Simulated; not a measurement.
**N: energies, forces and stress near the listed structure**

A set of self-consistent runs on N under random distortions, further strains and shifts, distortions that keep the symmetry, other functionals, to map its energy surface near the listed cell.

Method: DFT PBE, scalar-relativistic, plane waves, PAW.

**1. The structure to begin with**

It takes space group P6_3/mmc (No. 194, hexagonal). The conventional cell has a = 4.167 Å, b = 4.167 Å, c = 7.006 Å, α = 90.00°, β = 90.00°, γ = 120.00°. N (site symmetry 3m) has 1 N at 1.11 Å as nearest neighbours.

As a file:

```cif
data_structure
_symmetry_space_group_name_H-M 'P 1'
_symmetry_Int_Tables_number 1
_cell_length_a 4.1672
_cell_length_b 4.1672
_cell_length_c 7.0060
_cell_angle_alpha 90.000
_cell_angle_beta 90.000
_cell_angle_gamma 120.000
_cell_volume 105.37
loop_
_atom_site_label
_atom_site_type_symbol
_atom_site_fract_x
_atom_site_fract_y
_atom_site_fract_z
_atom_site_occupancy
N1 N 0.33333 0.66667 0.32893 1
N2 N 0.33333 0.66667 0.17107 1
N3 N 0.66667 0.33333 0.82893 1
N4 N 0.66667 0.33333 0.67107 1
```

The structure comes from the Materials Project (structure only).

**2. A change within a subgroup**

The change: strain xx, yy, zz, yz, xz, xy = -1.6, -1.6, +1.4, +0.0, +0.0, +0.0 %; atoms moved by 0.03 Å root mean square, at most 0.03 Å.

input.yaml

```yaml
crystal:
  lattice:
    - [4.1023906681, 0.0, 0.0]
    - [-2.051195334, 3.5527745348, 0.0]
    - [0.0, 0.0, 7.1071702007]
  atoms:
    - { symbol: "N", position: [0.33333333, 0.66666667, 0.3249407622] }
    - { symbol: "N", position: [0.33333333, 0.66666667, 0.1750592378] }
    - { symbol: "N", position: [0.66666667, 0.33333333, 0.833486072] }
    - { symbol: "N", position: [0.66666667, 0.33333333, 0.666513928] }
basis:
  ecutwfc: 420
kpoints:
  mp_grid: { grid: [6, 6, 4] }
hamiltonian:
  xc: pbe
scf:
  occupations: { method: gaussian, width: 0.02 }
output:
  forces: true
  stress: true
  eigenvalues: true
  populations: true
```

Started as:

```
$ dft run input.yaml --threads 1 --pin off --max-ram 1331MiB --backend cpu --events-out ev --progress --plain --runs-dir out
```

Log, cut to the lines that bear on the results:

```text
Warning: RAYON_NUM_THREADS=1 ignored (pool sized by the plan → 1); use --threads N
[...]
Pseudopotentials: kind: paw
Pseudopotential: N, paw, valence charge 5, recommended cutoff 420 eV (normal), N.paw
Functional definition: PBE
[...]
Crystal: 4 atoms, lattice volume = 103.586 Å³
Basis set: ecut = 420 eV, 2027 PW (Γ), exchange–correlation on 60×60×96 points (8 copies of the dense FFT grid, shifted against one another)
Bands: 14, of which v1, the nominal top of the filled ones, is band 10 counted from 1 (9 counted from 0)
Symmetry: 12 space group operations
Space group: P-6m2 (ITA 187), of the structure as read, at distance tolerance 4.7e-5 Å
k-points: 21 of 144 (time reversal used)
[...]
SCF iter   1: F=—  HF=-1535.542504 eV  |F-HF|=—  |Δ(HF+E_count)|=         —  Δρ=4.50e-3  dr2=1.99e-2  ethr=1.77e-3  ⟨swp⟩=5.5  Hψ=1606  notcnv=0
[...]
SCF iter   6: F=-1535.551749 eV  HF=-1535.551749 eV  |F-HF|=2.64e-10  |Δ(HF+E_count)|=   3.47e-8  Δρ=1.31e-6  dr2=1.84e-9  ethr=3.30e-10  ⟨swp⟩=2.2  Hψ=1059  notcnv=0
[...]
SCF converged after 6 iterations
Free energy (F): -1535.551749 eV
[...]
E sigma→0 (E₀):  -1535.551749 eV
Fermi energy:    -2.588125 eV
[...]
--- Forces (eV/Å), atoms counted from 1 ---
  atom   1  N      0.00000000     0.00000000     5.92456276
  atom   2  N     -0.00000000     0.00000000    -5.92456276
  atom   3  N     -0.00000000    -0.00000000    -8.86382359
  atom   4  N      0.00000000    -0.00000000     8.86382359
[...]
--- Stress (GPa, compression-positive) ---
        0.262313       0.000000      -0.000000
        0.000000       0.262313      -0.000000
       -0.000000      -0.000000      -6.109105
  P = ⅓ Tr σ = -1.8615 GPa (-18.615 kbar)
--- Band table (eV; the first three rows and the last of 21) ---
  k-point 0: bands = ["-24.8668", "-23.0064", "-10.3705", "-9.3020", "-7.9125", "-7.9125", "-6.9897", "-6.8639", "-6.8639", "-5.8758", "1.2260", "1.2260", "2.6601", "2.6601"]
[...]
--- Löwdin populations: 4 sites ---
  site symbol       q [e]
     0      N      4.9002
     1      N      4.9002
     2      N      4.9259
     3      N      4.9259
  spilling = 0.017394 (of n_electrons = 20.000000)
```

Run time: 5.6 s. Hardware: 1 thread of an x86-64 CPU, shared host; peak memory 0.34 GiB.

By site:

| atom | Löwdin electrons |
| --- | --- |
| N1 | 4.90 |
| N2 | 4.90 |
| N3 | 4.93 |
| N4 | 4.93 |

The Löwdin counts miss 0.35 of the 20 electrons, which the atomic orbitals do not span, so they are no charges.

Sizes of the forces (eV/Å): N1 5.92, N2 5.92, N3 8.86, N4 8.86.

**3. A distortion that keeps the symmetry**

What differs from the listed cell: strain xx, yy, zz, yz, xz, xy = +2.7, +2.7, +8.7, +0.0, +0.0, +0.0 %; atoms moved by 0.15 Å root mean square, at most 0.15 Å.

input.yaml

```yaml
crystal:
  lattice:
    - [4.2783729097, 0.0, 0.0]
    - [-2.1391864548, 3.7051796267, 0.0]
    - [0.0, 0.0, 7.6132138342]
  atoms:
    - { symbol: "N", position: [0.33333333, 0.66666667, 0.3503402491] }
    - { symbol: "N", position: [0.33333333, 0.66666667, 0.1496597509] }
    - { symbol: "N", position: [0.66666667, 0.33333333, 0.8503402491] }
    - { symbol: "N", position: [0.66666667, 0.33333333, 0.6496597509] }
basis:
  ecutwfc: 420
kpoints:
  mp_grid: { grid: [6, 6, 4] }
hamiltonian:
  xc: pbe
scf:
  occupations: { method: gaussian, width: 0.02 }
output:
  forces: true
  stress: true
  eigenvalues: true
  populations: true
```

Started as:

```
$ dft run input.yaml --threads 1 --pin off --max-ram 1331MiB --backend cpu --events-out ev --progress --plain --runs-dir out
```

Log, cut to the lines that bear on the results:

```text
Warning: RAYON_NUM_THREADS=1 ignored (pool sized by the plan → 1); use --threads N
[...]
[... 3 set-up lines as earlier in the session ...]
[...]
Crystal: 4 atoms, lattice volume = 120.686 Å³
Basis set: ecut = 420 eV, 2371 PW (Γ), exchange–correlation on 60×60×108 points (8 copies of the dense FFT grid, shifted against one another)
Bands: 14, of which v1, the nominal top of the filled ones, is band 10 counted from 1 (9 counted from 0)
Symmetry: 24 space group operations
Space group: P63/mmc (ITA 194), of the structure as read, at distance tolerance 4.9e-5 Å
k-points: 21 of 144
[...]
SCF iter   1: F=—  HF=-1525.680533 eV  |F-HF|=—  |Δ(HF+E_count)|=         —  Δρ=1.24e-3  dr2=1.18e-3  ethr=1.77e-3  ⟨swp⟩=4.1  Hψ=1506  notcnv=0
[...]
SCF converged after 6 iterations
Free energy (F): -1525.681128 eV
[...]
E sigma→0 (E₀):  -1525.681128 eV
Fermi energy:    -3.874956 eV
[...]
--- Forces (eV/Å), atoms counted from 1 ---
  atom   1  N     -0.00000000    -0.00000000   -14.72827516
  atom   2  N     -0.00000000    -0.00000000    14.72827516
  atom   3  N      0.00000000     0.00000000   -14.72827516
  atom   4  N      0.00000000     0.00000000    14.72827516
[...]
--- Stress (GPa, compression-positive) ---
        0.093997       0.000000       0.000000
        0.000000       0.093997       0.000000
        0.000000       0.000000     -59.693974
  P = ⅓ Tr σ = -19.8353 GPa (-198.353 kbar)
--- Band table (eV; the first three rows and the last of 21) ---
  k-point 0: bands = ["-19.4380", "-19.3428", "-12.9451", "-12.4267", "-6.8322", "-5.9237", "-5.6460", "-5.6460", "-5.4712", "-5.4712", "-1.8831", "-1.8831", "-1.5478", "-1.5478"]
[...]
--- Löwdin populations: 4 sites ---
  site symbol       q [e]
     0      N      4.9695
     1      N      4.9695
     2      N      4.9695
     3      N      4.9695
  spilling = 0.006090 (of n_electrons = 20.000000)
```

It took 4.6 s on 1 thread of an x86-64 CPU, shared host; peak memory 0.35 GiB.

Site by site:

| atom | Löwdin electrons |
| --- | --- |
| N1 | 4.97 |
| N2 | 4.97 |
| N3 | 4.97 |
| N4 | 4.97 |

**4. Random moves and strain, cell strained**

What differs from the listed cell: strain xx, yy, zz, yz, xz, xy = -0.6, +5.2, +2.6, +0.7, -0.6, +0.6 %; atoms moved by 0.06 Å root mean square, at most 0.08 Å.

input.yaml

```yaml
crystal:
  lattice:
    - [4.1419793798, 0.0232114868, -0.0234615207]
    - [-2.0508879527, 3.7835084059, 0.0357662307]
    - [-0.0394437998, 0.0466599834, 7.1901913423]
  atoms:
    - { symbol: "N", position: [0.3419572199, 0.6659600893, 0.3262209349] }
    - { symbol: "N", position: [0.3168353122, 0.6662150125, 0.1640574029] }
    - { symbol: "N", position: [0.6643105161, 0.3269796453, 0.830154704] }
    - { symbol: "N", position: [0.6768969518, 0.3408452529, 0.6795669583] }
basis:
  ecutwfc: 420
kpoints:
  mp_grid: { grid: [6, 6, 4] }
hamiltonian:
  xc: pbe
scf:
  occupations: { method: gaussian, width: 0.02 }
output:
  forces: true
  stress: true
  eigenvalues: true
```

Started as:

```
$ dft run input.yaml --threads 1 --pin off --max-ram 1331MiB --backend cpu --events-out ev --progress --plain --runs-dir out
```

Log, cut to the lines that bear on the results:

```text
Warning: RAYON_NUM_THREADS=1 ignored (pool sized by the plan → 1); use --threads N
[...]
[... 3 set-up lines as earlier in the session ...]
[...]
Crystal: 4 atoms, lattice volume = 113.013 Å³
Basis set: ecut = 420 eV, 2189 PW (Γ), exchange–correlation on 60×60×100 points (8 copies of the dense FFT grid, shifted against one another)
Bands: 14, of which v1, the nominal top of the filled ones, is band 10 counted from 1 (9 counted from 0)
Symmetry: 1 space group operations
Space group: P1 (ITA 1), of the structure as read, at distance tolerance 4.8e-5 Å
k-points: 76 of 144 (time reversal used)
[...]
SCF iter   1: F=—  HF=-1535.773718 eV  |F-HF|=—  |Δ(HF+E_count)|=         —  Δρ=4.66e-3  dr2=2.30e-2  ethr=1.77e-3  ⟨swp⟩=5.2  Hψ=5730  notcnv=0
[...]
SCF iter   8: F=-1535.783638 eV  HF=-1535.783638 eV  |F-HF|=9.35e-11  |Δ(HF+E_count)|=   4.81e-9  Δρ=2.58e-6  dr2=4.20e-9  ethr=5.00e-10  ⟨swp⟩=4.8  Hψ=4520  notcnv=0
[...]
SCF converged after 8 iterations
Free energy (F): -1535.783638 eV
[...]
E sigma→0 (E₀):  -1535.783638 eV
Fermi energy:    -2.866339 eV
[...]
--- Forces (eV/Å), atoms counted from 1 ---
  atom   1  N     -0.63189947    -0.03725991    -7.44997008
  atom   2  N      0.63392933     0.04696335     7.46108925
  atom   3  N     -0.08511659    -0.11852948     2.72947933
  atom   4  N      0.08308531     0.10882440    -2.74056729
[...]
--- Stress (GPa, compression-positive) ---
        0.070885       0.005647      -1.126011
        0.005647       0.128126      -0.267285
       -1.126010      -0.267286      -7.919744
  P = ⅓ Tr σ = -2.5736 GPa (-25.736 kbar)
--- Band table (eV; the first three rows and the last of 76) ---
  k-point 0: bands = ["-24.8951", "-23.5882", "-10.5673", "-9.7492", "-8.1065", "-8.0809", "-7.3801", "-7.3511", "-7.2104", "-6.2710", "0.9923", "1.0235", "2.0327", "2.0733"]
[...]
```

Wall time 19 s (1 thread of an x86-64 CPU, shared host); peak memory 0.44 GiB.

**5. Functional and cell changed: PBEsol**

What differs from the listed cell: strain xx, yy, zz, yz, xz, xy = +0.5, +0.5, +0.5, +0.0, +0.0, +0.0 %.

input.yaml

```yaml
crystal:
  lattice:
    - [4.1897358678, 0.0, 0.0]
    - [-2.0948679339, 3.6284176967, 0.0]
    - [0.0, 0.0, 7.043835929]
  atoms:
    - { symbol: "N", position: [0.33333333, 0.66666667, 0.32893004] }
    - { symbol: "N", position: [0.33333333, 0.66666667, 0.17106996] }
    - { symbol: "N", position: [0.66666667, 0.33333333, 0.82893004] }
    - { symbol: "N", position: [0.66666667, 0.33333333, 0.67106996] }
basis:
  ecutwfc: 420
kpoints:
  mp_grid: { grid: [6, 6, 4] }
hamiltonian:
  xc: pbesol
scf:
  occupations: { method: gaussian, width: 0.02 }
output:
  forces: true
  stress: true
  eigenvalues: true
```

Started as:

```
$ dft run input.yaml --threads 1 --pin off --max-ram 1331MiB --backend cpu --events-out ev --progress --plain --runs-dir out
```

Log, cut to the lines that bear on the results:

```text
Warning: RAYON_NUM_THREADS=1 ignored (pool sized by the plan → 1); use --threads N
[...]
[... 2 set-up lines as earlier in the session ...]
Functional definition: PBEsol
[...]
Crystal: 4 atoms, lattice volume = 107.081 Å³
Basis set: ecut = 420 eV, 2057 PW (Γ), exchange–correlation on 60×60×96 points (8 copies of the dense FFT grid, shifted against one another)
Bands: 14, of which v1, the nominal top of the filled ones, is band 10 counted from 1 (9 counted from 0)
[... 1 set-up line as earlier in the session ...]
Space group: P63/mmc (ITA 194), of the structure as read, at distance tolerance 4.7e-5 Å
k-points: 21 of 144
[...]
SCF iter   1: F=—  HF=-1513.882057 eV  |F-HF|=—  |Δ(HF+E_count)|=         —  Δρ=6.85e-3  dr2=4.56e-2  ethr=1.77e-3  ⟨swp⟩=5.5  Hψ=1616  notcnv=0
[...]
SCF iter   6: F=-1513.881312 eV  HF=-1513.881312 eV  |F-HF|=1.41e-10  |Δ(HF+E_count)|=   1.03e-7  Δρ=1.38e-6  dr2=9.33e-10  ethr=1.76e-10  ⟨swp⟩=3.0  Hψ=1092  notcnv=0
[...]
SCF converged after 6 iterations
Free energy (F): -1513.881312 eV
[...]
E sigma→0 (E₀):  -1513.881312 eV
Fermi energy:    -2.501528 eV
[...]
--- Forces (eV/Å), atoms counted from 1 ---
  atom   1  N      0.00000000     0.00000000    -1.63218120
  atom   2  N     -0.00000000     0.00000000     1.63218120
  atom   3  N      0.00000000    -0.00000000    -1.63218120
  atom   4  N     -0.00000000    -0.00000000     1.63218120
[...]
--- Stress (GPa, compression-positive) ---
        0.155518      -0.000000       0.000000
        0.000000       0.155518       0.000000
        0.000000       0.000000      -5.242650
  P = ⅓ Tr σ = -1.6439 GPa (-16.439 kbar)
--- Band table (eV; the first three rows and the last of 21) ---
  k-point 0: bands = ["-24.2137", "-24.1888", "-10.1283", "-9.4214", "-7.6949", "-7.6949", "-7.5984", "-7.5984", "-7.0486", "-5.9932", "1.6811", "1.6811", "2.1348", "2.1348"]
[...]
```

Run time: 3.5 s. Hardware: 1 thread of an x86-64 CPU, shared host; peak memory 0.35 GiB.

[end of part 1 of 2]
